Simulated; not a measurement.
Input file:

```yaml
accuracy: low
crystal:
  lattice:
    - [5.463209, 0.0, 0.0]
    - [0.0, 5.463209, 0.0]
    - [0.0, 0.0, 17.097407]
  atoms:
    - { symbol: Ca, position: [0.0, 0.0, 0.0584884] }
    - { symbol: F, position: [0.25, 0.75, 0.2981392] }
    - { symbol: F, position: [0.25, 0.25, 0.2981392] }
    - { symbol: Ca, position: [0.0, 0.5, 0.2182556] }
    - { symbol: F, position: [0.25, 0.25, 0.138372] }
    - { symbol: F, position: [0.25, 0.75, 0.138372] }
    - { symbol: Ca, position: [0.5, 0.0, 0.2182556] }
    - { symbol: F, position: [0.75, 0.75, 0.138372] }
    - { symbol: F, position: [0.75, 0.25, 0.138372] }
    - { symbol: Ca, position: [0.5, 0.5, 0.0584884] }
    - { symbol: F, position: [0.75, 0.25, 0.2981392] }
    - { symbol: F, position: [0.75, 0.75, 0.2981392] }
    - { symbol: P, position: [-0.0306465, 0.2373528, 0.3659857], spin: 1.0 }
magnetization:
  spin_polarized: true
basis:
  ecutwfc: 420.0
kpoints:
  mp_grid: { grid: [2, 2, 1] }
hamiltonian:
  xc: lda
  pseudopotentials: { kind: paw, paw: { folder: soft_1 } }
scf:
  occupations: { method: fermi_dirac, width: 0.02 }
  lower_state_search: "off"
relax:
  f_tol: 0.08
  max_steps: 25
  adjacent_minimum: "off"
  constraints: [{ sites: [0, 9] }]
```

Run as:

```bash
$ dft run input.yaml --threads 2 --pin off --max-ram 5120MiB --backend cpu --events-out ev --progress --plain --runs-dir out
```

Hardware: 2 threads of Arm Neoverse V2, with other jobs on the host.

Question: Roughly how long does this run take, and how much memory?

Answer: 4.2 min, with a peak of 0.81 GiB, for 25 ionic steps.
